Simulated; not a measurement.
# InPt3: a line through a two-coordinate scan

Aim: follow the energy of InPt₃ (Pm-3m, No. 221; 4 atoms in the cell) along one coordinate, engineering shear strain yz, with the other held at engineering shear strain xz = −22.0 %.

Computed with an electronic-structure code (DFT PBEsol, scalar-relativistic, plane waves, PAW, unless a step's input says otherwise).

### 1 The starting structure

It takes space group Pm-3m (No. 221, cubic). Conventional cell: a = 3.993 Å, b = 3.993 Å, c = 3.993 Å, α = 90.00°, β = 90.00°, γ = 90.00°. In (site symmetry m-3m) has 12 Pt at 2.82 Å as nearest neighbours. Pt (site symmetry 4/mmm) is surrounded by 8 Pt at 2.82 Å and 4 In at 2.82 Å.

As a file:

```cif
data_structure
_symmetry_space_group_name_H-M 'P 1'
_symmetry_Int_Tables_number 1
_cell_length_a 3.9929
_cell_length_b 3.9929
_cell_length_c 3.9929
_cell_angle_alpha 90.000
_cell_angle_beta 90.000
_cell_angle_gamma 90.000
_cell_volume 63.66
loop_
_atom_site_label
_atom_site_type_symbol
_atom_site_fract_x
_atom_site_fract_y
_atom_site_fract_z
_atom_site_occupancy
In1 In 0.00000 0.00000 0.00000 1
Pt1 Pt 0.50000 0.50000 0.00000 1
Pt2 Pt 0.00000 0.50000 0.50000 1
Pt3 Pt 0.50000 0.00000 0.50000 1
```

This cell was relaxed beforehand with the same method: volume 15.91 Å³/atom, gap on the mesh none (metal).

### 2 What is varied

The energy is mapped over two homogeneous strains (x along [1 0 0], y along [0 1 0], z along [0 0 1] of the conventional cell).

First coordinate, engineering shear strain xz: 9 values from −22.0 %. Second coordinate, engineering shear strain yz: 9 values from −22.0 %.

Nothing else is relaxed (symmetry fixes all fractional coordinates). Energies count from the relaxed crystal. Points are written as (first, second).

### 3 Grid point (−22.0 %, −22.0 %)

The input, input.yaml:

```yaml
crystal:
  lattice:
    - [3.9928637203, 0.0, -0.4392150092]
    - [0.0, 3.9928637203, -0.4392150092]
    - [-0.4392150092, -0.4392150092, 3.9928637203]
  atoms:
    - { symbol: In, position: [0.0, 0.0, 0.0] }
    - { symbol: Pt, position: [0.5, 0.5, 0.0] }
    - { symbol: Pt, position: [0.0, 0.5, 0.5] }
    - { symbol: Pt, position: [0.5, 0.0, 0.5] }
basis:
  ecutwfc: 420
kpoints:
  mp_grid: { grid: [10, 10, 10] }
hamiltonian:
  xc: pbesol
scf:
  occupations: { method: gaussian, width: 0.15 }
output:
  forces: true
  stress: true
  eigenvalues: true
```

Run with:

```console
dft run input.yaml --threads 2 --pin off --max-ram 4096MiB --backend cpu --events-out ev --progress --plain --runs-dir out
```

Standard output, cut to the lines that bear on the results:

```text
Warning: RAYON_NUM_THREADS=2 ignored (pool sized by the plan → 2); use --threads N
[...]
Pseudopotentials: kind: paw
Pseudopotential: In, paw, valence charge 13, recommended cutoff 420 eV (normal), In.paw
Pseudopotential: Pt, paw, valence charge 18, recommended cutoff 420 eV (normal), Pt.paw
Functional definition: PBEsol
[...]
Crystal: 4 atoms, lattice volume = 62.118 Å³
Basis set: ecut = 420 eV, 1225 PW (Γ), exchange–correlation on 54×54×60 points (8 copies of the dense FFT grid, shifted against one another)
Bands: 41, of which v1, the nominal top of the filled ones, is band 34 counted from 1 (33 counted from 0)
Symmetry: 4 space group operations
Space group: C2/m (ITA 12), of the structure as read, at distance tolerance 4.0e-5 Å
k-points: 282 of 1000
[...]
SCF iter   1: F=—  HF=-42676.282579 eV  |F-HF|=—  |Δ(HF+E_count)|=         —  Δρ=8.16e-3  dr2=2.18e-2  ethr=1.77e-3  ⟨swp⟩=5.9  Hψ=42474  notcnv=0  defer=54
[...]
SCF iter   6: F=-42676.276905 eV  HF=-42676.276905 eV  |F-HF|=2.92e-8  |Δ(HF+E_count)|=   2.04e-7  Δρ=7.68e-6  dr2=5.00e-8  ethr=1.49e-10  ⟨swp⟩=8.3  Hψ=49995  notcnv=0
[...]
SCF converged after 6 iterations
Free energy (F): -42676.276905 eV
[...]
E sigma→0 (E₀):  -42676.261392 eV
Entropy (-TS):   -0.031026 eV (-7.756 meV/atom)
Fermi energy:    21.385093 eV
[...]
--- Forces (eV/Å), atoms counted from 1 ---
  atom   1  In     0.00000000     0.00000000    -0.00000000
  atom   2  Pt     0.00000000    -0.00000000    -0.00000000
  atom   3  Pt     0.00000000     0.00000000     0.00000000
  atom   4  Pt    -0.00000000     0.00000000     0.00000000
[...]
--- Stress (GPa, compression-positive) ---
       20.019424      -8.090116      22.935681
       -8.090116      20.019424      22.935681
       22.935685      22.935685      42.762045
  P = ⅓ Tr σ = 27.6003 GPa (276.003 kbar)
--- Band table (eV; the first three rows and the last of 282) ---
[...]
```

Run time: 17 s. Hardware: 2 threads of Arm Neoverse V1, shared host; peak memory 0.71 GiB.

Energy on the map's scale: 525 meV/atom.

### 4 Grid point (−22.0 %, −16.5 %)

input.yaml: that of step 3 with these lines changed.

```diff
@@ -3,4 +3,4 @@
     - [3.9928637203, 0.0, -0.4392150092]
-    - [0.0, 3.9928637203, -0.4392150092]
-    - [-0.4392150092, -0.4392150092, 3.9928637203]
+    - [0.0, 3.9928637203, -0.3294112569]
+    - [-0.4392150092, -0.3294112569, 3.9928637203]
   atoms:
```

Run with:

```console
dft run input.yaml --threads 2 --pin off --max-ram 4096MiB --backend cpu --events-out ev --progress --plain --runs-dir out
```

Standard output, cut to the lines that bear on the results:

```text
Warning: RAYON_NUM_THREADS=2 ignored (pool sized by the plan → 2); use --threads N
[...]
[... 4 set-up lines as earlier in the session ...]
[...]
Crystal: 4 atoms, lattice volume = 62.455 Å³
Basis set: ecut = 420 eV, 1223 PW (Γ), exchange–correlation on 54×54×54 points (8 copies of the dense FFT grid, shifted against one another)
Bands: 41, of which v1, the nominal top of the filled ones, is band 34 counted from 1 (33 counted from 0)
Symmetry: 2 space group operations
Space group: P-1 (ITA 2), of the structure as read, at distance tolerance 4.0e-5 Å
k-points: 504 of 1000
[...]
SCF iter   1: F=—  HF=-42676.753122 eV  |F-HF|=—  |Δ(HF+E_count)|=         —  Δρ=7.98e-3  dr2=2.68e-2  ethr=1.77e-3  ⟨swp⟩=5.9  Hψ=75624  notcnv=0  defer=92
[...]
SCF iter   6: F=-42676.746814 eV  HF=-42676.746814 eV  |F-HF|=4.70e-8  |Δ(HF+E_count)|=   3.49e-7  Δρ=1.02e-5  dr2=8.03e-8  ethr=1.49e-10  ⟨swp⟩=7.3  Hψ=95843  notcnv=0
[...]
SCF converged after 6 iterations
Free energy (F): -42676.746814 eV
[...]
E sigma→0 (E₀):  -42676.731890 eV
Entropy (-TS):   -0.029848 eV (-7.462 meV/atom)
Fermi energy:    21.238550 eV
[...]
--- Forces (eV/Å), atoms counted from 1 ---
  atom   1  In     0.00000000     0.00000000     0.00000000
  atom   2  Pt     0.00000000     0.00000000     0.00000000
  atom   3  Pt     0.00000000     0.00000000     0.00000000
  atom   4  Pt     0.00000000     0.00000000     0.00000000
[...]
--- Stress (GPa, compression-positive) ---
       20.823240      -5.745085      24.514250
       -5.745086      10.521964      16.011829
       24.514254      16.011832      33.311114
  P = ⅓ Tr σ = 21.5521 GPa (215.521 kbar)
--- Band table (eV; the first three rows and the last of 504) ---
[...]
```

It took 31 s on 2 threads of Arm Neoverse V1, shared host; peak memory 1 GiB.

Energy on the map's scale: 408 meV/atom.

### 5 The run at (−22.0 %, −11.0 %)

input.yaml: that of step 4 with these lines changed.

```diff
@@ -3,4 +3,4 @@
     - [3.9928637203, 0.0, -0.4392150092]
-    - [0.0, 3.9928637203, -0.3294112569]
-    - [-0.4392150092, -0.3294112569, 3.9928637203]
+    - [0.0, 3.9928637203, -0.2196075046]
+    - [-0.4392150092, -0.2196075046, 3.9928637203]
   atoms:
@@ -22 +22,5 @@
   eigenvalues: true
+  write_density: true
+  write_potential: true
+  elf: true
+  volumetric_format: npy
```

Run with:

```console
dft run input.yaml --threads 2 --pin off --max-ram 4096MiB --backend cpu --events-out ev --progress --plain --runs-dir out
```

Standard output, cut to the lines that bear on the results:

```text
Warning: RAYON_NUM_THREADS=2 ignored (pool sized by the plan → 2); use --threads N
[...]
[... 4 set-up lines as earlier in the session ...]
[...]
Crystal: 4 atoms, lattice volume = 62.695 Å³
Basis set: ecut = 420 eV, 1231 PW (Γ), exchange–correlation on 54×54×54 points (8 copies of the dense FFT grid, shifted against one another)
Bands: 41, of which v1, the nominal top of the filled ones, is band 34 counted from 1 (33 counted from 0)
[... 2 set-up lines as earlier in the session ...]
k-points: 504 of 1000
[...]
SCF iter   1: F=—  HF=-42677.060233 eV  |F-HF|=—  |Δ(HF+E_count)|=         —  Δρ=8.44e-3  dr2=3.34e-2  ethr=1.77e-3  ⟨swp⟩=5.9  Hψ=75474  notcnv=0  defer=76
[...]
SCF iter   7: F=-42677.052381 eV  HF=-42677.052381 eV  |F-HF|=3.13e-9  |Δ(HF+E_count)|=   3.12e-8  Δρ=2.78e-6  dr2=5.84e-9  ethr=1.49e-10  ⟨swp⟩=11.2  Hψ=130604  notcnv=0
[...]
SCF converged after 7 iterations
Free energy (F): -42677.052381 eV
[...]
E sigma→0 (E₀):  -42677.038162 eV
Entropy (-TS):   -0.028439 eV (-7.110 meV/atom)
Fermi energy:    21.131140 eV
[...]
--- Forces (eV/Å), atoms counted from 1 ---
  atom   1  In     0.00000000     0.00000000     0.00000000
  atom   2  Pt     0.00000000     0.00000000     0.00000000
  atom   3  Pt     0.00000000     0.00000000     0.00000000
  atom   4  Pt     0.00000000     0.00000000     0.00000000
[...]
--- Stress (GPa, compression-positive) ---
       21.368518      -3.681407      25.560006
       -3.681407       4.018993      10.006638
       25.560006      10.006638      26.809346
  P = ⅓ Tr σ = 17.3990 GPa (173.990 kbar)
--- Band table (eV; the first three rows and the last of 504) ---
[...]
```

Run time: 46 s. Hardware: 2 threads of Arm Neoverse V1, shared host; peak memory 1 GiB.

Density in the ac plane at y = 0.000 (fractional), which holds In and Pt.

Ten even steps from ' ' (0.13 e/Å³) to '@' (13.09 e/Å³):
```
%%**==::..                              ..--++##
++==::..                                ..::==++
::....                                    ..::::
                                                
                                                
                      ..........                
                  ..::--------::..              
                ..::==++****++==::..            
                ::==**##%%%%**++--..            
              ..::++##%%%%%%##++::..            
              ..--++**%%%%##**==::              
              ..::==++****++==::..              
                ..::--------::..                
                  ..........                    
                                                
                                                
::::::..                                    ....
++++==::..                                ..::==
%%##++--..                              ..::==**
@@%%**--..                              ..--**%%
```
Columns run along a and rows up along c, over one cell in 24 and 20 even steps from the bottom left corner. Atoms in the plane (fractional): In at (0.00, 0.00), Pt at (0.50, 0.50).

ELF in the same plane.

Values, 12 rows by 12 columns:
```
0.01 0.09 0.24 0.18 0.16 0.15 0.17 0.21 0.22 0.22 0.18 0.03
0.17 0.24 0.20 0.15 0.18 0.22 0.25 0.28 0.29 0.23 0.23 0.18
0.22 0.18 0.15 0.19 0.26 0.32 0.36 0.36 0.33 0.29 0.23 0.22
0.18 0.16 0.18 0.26 0.36 0.52 0.59 0.57 0.44 0.33 0.29 0.23
0.15 0.15 0.22 0.32 0.52 0.66 0.67 0.66 0.57 0.36 0.27 0.21
0.13 0.17 0.25 0.36 0.59 0.68 0.67 0.68 0.59 0.36 0.25 0.17
0.15 0.21 0.27 0.36 0.57 0.66 0.67 0.66 0.52 0.32 0.22 0.15
0.18 0.23 0.29 0.33 0.44 0.57 0.59 0.52 0.36 0.26 0.18 0.16
0.22 0.22 0.23 0.29 0.33 0.36 0.36 0.32 0.26 0.19 0.15 0.18
0.17 0.18 0.23 0.23 0.29 0.28 0.25 0.22 0.18 0.15 0.20 0.24
0.01 0.03 0.18 0.22 0.22 0.21 0.17 0.15 0.16 0.18 0.24 0.09
0.00 0.01 0.17 0.22 0.18 0.15 0.13 0.15 0.18 0.22 0.17 0.01
```
Columns run along a and rows up along c, over one cell in 12 and 12 even steps from the bottom left corner. Atoms in the plane (fractional): In at (0.00, 0.00), Pt at (0.50, 0.50).

Both are smooth PAW fields of the valence electrons: close to the nuclei they are not physical.

On the map this point reads 331 meV/atom.

### 6 The run at (−22.0 %, −5.5 %)

input.yaml: that of step 5 with these lines changed.

```diff
@@ -3,4 +3,4 @@
     - [3.9928637203, 0.0, -0.4392150092]
-    - [0.0, 3.9928637203, -0.2196075046]
-    - [-0.4392150092, -0.2196075046, 3.9928637203]
+    - [0.0, 3.9928637203, -0.1098037523]
+    - [-0.4392150092, -0.1098037523, 3.9928637203]
   atoms:
@@ -22,5 +22 @@
   eigenvalues: true
-  write_density: true
-  write_potential: true
-  elf: true
-  volumetric_format: npy
```

Run with:

```console
dft run input.yaml --threads 2 --pin off --max-ram 4096MiB --backend cpu --events-out ev --progress --plain --runs-dir out
```

Standard output, cut to the lines that bear on the results:

```text
Warning: RAYON_NUM_THREADS=2 ignored (pool sized by the plan → 2); use --threads N
[...]
[... 4 set-up lines as earlier in the session ...]
[...]
Crystal: 4 atoms, lattice volume = 62.840 Å³
Basis set: ecut = 420 eV, 1241 PW (Γ), exchange–correlation on 54×54×54 points (8 copies of the dense FFT grid, shifted against one another)
Bands: 41, of which v1, the nominal top of the filled ones, is band 34 counted from 1 (33 counted from 0)
[... 2 set-up lines as earlier in the session ...]
k-points: 504 of 1000
[...]
SCF iter   1: F=—  HF=-42677.231185 eV  |F-HF|=—  |Δ(HF+E_count)|=         —  Δρ=8.85e-3  dr2=3.69e-2  ethr=1.77e-3  ⟨swp⟩=5.7  Hψ=75088  notcnv=0  defer=71
[...]
SCF iter   7: F=-42677.222298 eV  HF=-42677.222298 eV  |F-HF|=3.02e-9  |Δ(HF+E_count)|=   3.35e-8  Δρ=2.83e-6  dr2=5.80e-9  ethr=1.49e-10  ⟨swp⟩=8.1  Hψ=83690  notcnv=0
[...]
SCF converged after 7 iterations
Free energy (F): -42677.222298 eV
[...]
E sigma→0 (E₀):  -42677.208257 eV
Entropy (-TS):   -0.028082 eV (-7.020 meV/atom)
Fermi energy:    21.065140 eV
[...]
--- Forces (eV/Å), atoms counted from 1 ---
  atom   1  In     0.00000000     0.00000000     0.00000000
  atom   2  Pt     0.00000000     0.00000000     0.00000000
  atom   3  Pt     0.00000000     0.00000000     0.00000000
  atom   4  Pt     0.00000000     0.00000000     0.00000000
[...]
--- Stress (GPa, compression-positive) ---
       21.696077      -1.793390      26.206367
       -1.793389       0.172648       4.809234
       26.206367       4.809234      23.036361
  P = ⅓ Tr σ = 14.9684 GPa (149.684 kbar)
--- Band table (eV; the first three rows and the last of 504) ---
[...]
```

Wall time 33 s (2 threads of Arm Neoverse V1, shared host); peak memory 1 GiB.

That is 289 meV/atom from the zero.

### 7 Point (−22.0 %, 0.0 %)

input.yaml: that of step 6 with these lines changed.

```diff
@@ -3,4 +3,4 @@
     - [3.9928637203, 0.0, -0.4392150092]
-    - [0.0, 3.9928637203, -0.1098037523]
-    - [-0.4392150092, -0.1098037523, 3.9928637203]
+    - [0.0, 3.9928637203, 0.0]
+    - [-0.4392150092, 0.0, 3.9928637203]
   atoms:
```

Run with:

```console
dft run input.yaml --threads 2 --pin off --max-ram 4096MiB --backend cpu --events-out ev --progress --plain --runs-dir out
```

Standard output, cut to the lines that bear on the results:

```text
Warning: RAYON_NUM_THREADS=2 ignored (pool sized by the plan → 2); use --threads N
[...]
[... 4 set-up lines as earlier in the session ...]
[...]
Crystal: 4 atoms, lattice volume = 62.888 Å³
Basis set: ecut = 420 eV, 1235 PW (Γ), exchange–correlation on 54×54×54 points (8 copies of the dense FFT grid, shifted against one another)
Bands: 41, of which v1, the nominal top of the filled ones, is band 34 counted from 1 (33 counted from 0)
Symmetry: 8 space group operations
Space group: Cmmm (ITA 65), of the structure as read, at distance tolerance 4.0e-5 Å
k-points: 186 of 1000
[...]
SCF iter   1: F=—  HF=-42677.286197 eV  |F-HF|=—  |Δ(HF+E_count)|=         —  Δρ=9.01e-3  dr2=3.81e-2  ethr=1.77e-3  ⟨swp⟩=5.7  Hψ=27617  notcnv=0  defer=28
[...]
SCF iter   7: F=-42677.276889 eV  HF=-42677.276889 eV  |F-HF|=2.95e-9  |Δ(HF+E_count)|=   3.40e-8  Δρ=2.84e-6  dr2=5.74e-9  ethr=1.49e-10  ⟨swp⟩=8.1  Hψ=30892  notcnv=0
[...]
SCF converged after 7 iterations
Free energy (F): -42677.276889 eV
[...]
E sigma→0 (E₀):  -42677.263073 eV
Entropy (-TS):   -0.027631 eV (-6.908 meV/atom)
Fermi energy:    21.042524 eV
[...]
--- Forces (eV/Å), atoms counted from 1 ---
  atom   1  In     0.00000000     0.00000000    -0.00000000
  atom   2  Pt     0.00000000     0.00000000     0.00000000
  atom   3  Pt     0.00000000     0.00000000     0.00000000
  atom   4  Pt     0.00000000     0.00000000     0.00000000
[...]
--- Stress (GPa, compression-positive) ---
       21.807385       0.000000      26.442210
        0.000000      -1.121821       0.000000
       26.442210       0.000000      21.807385
  P = ⅓ Tr σ = 14.1643 GPa (141.643 kbar)
--- Band table (eV; the first three rows and the last of 186) ---
[...]
```

Run time: 13 s. Hardware: 2 threads of Arm Neoverse V1, shared host; peak memory 0.58 GiB.

That is 275 meV/atom from the zero.

### 8 Results

| engineering shear strain yz (%) | step | energy (meV/atom) | slope (meV/atom per %) | pressure (GPa) |
| --- | --- | --- | --- | --- |
| −22.0 | 3 | 525 | −25.8 | 27.6 |
| −16.5 | 4 | 408 | −17.4 | 21.6 |
| −11.0 | 5 | 331 | −10.6 | 17.4 |
| −5.5 | 6 | 289 | −5.0 | 15.0 |
| 0.0 | 7 | 275 | 0.0 | 14.2 |
| 5.5 | – | 289 | 5.0 | 15.0 |
| 11.0 | – | 331 | 10.6 | 17.4 |
| 16.5 | – | 408 | 17.4 | 21.6 |
| 22.0 | – | 525 | 25.8 | 27.6 |

Energies count from the relaxed crystal. Rows without a step come from runs not printed here or follow by symmetry. Slopes come from the forces and the stress, not from differences of energies.

What this shows: The lowest point of the line is at 0.0 %, 275 meV/atom from the zero. Energies and slopes round the minimum, fitted together, put the minimum at 0.00 %, with a curvature of about 0.89 meV/atom per %². Divided by the reference volume, that is a stiffness of about 90 GPa for this pattern of strain. The highest point, at −22.0 %, lies 250 meV/atom above the lowest. This is one cut through a surface in two coordinates; the map's lowest point lies off it. Spin-orbit coupling is left out, which matters for the bands of Pt.
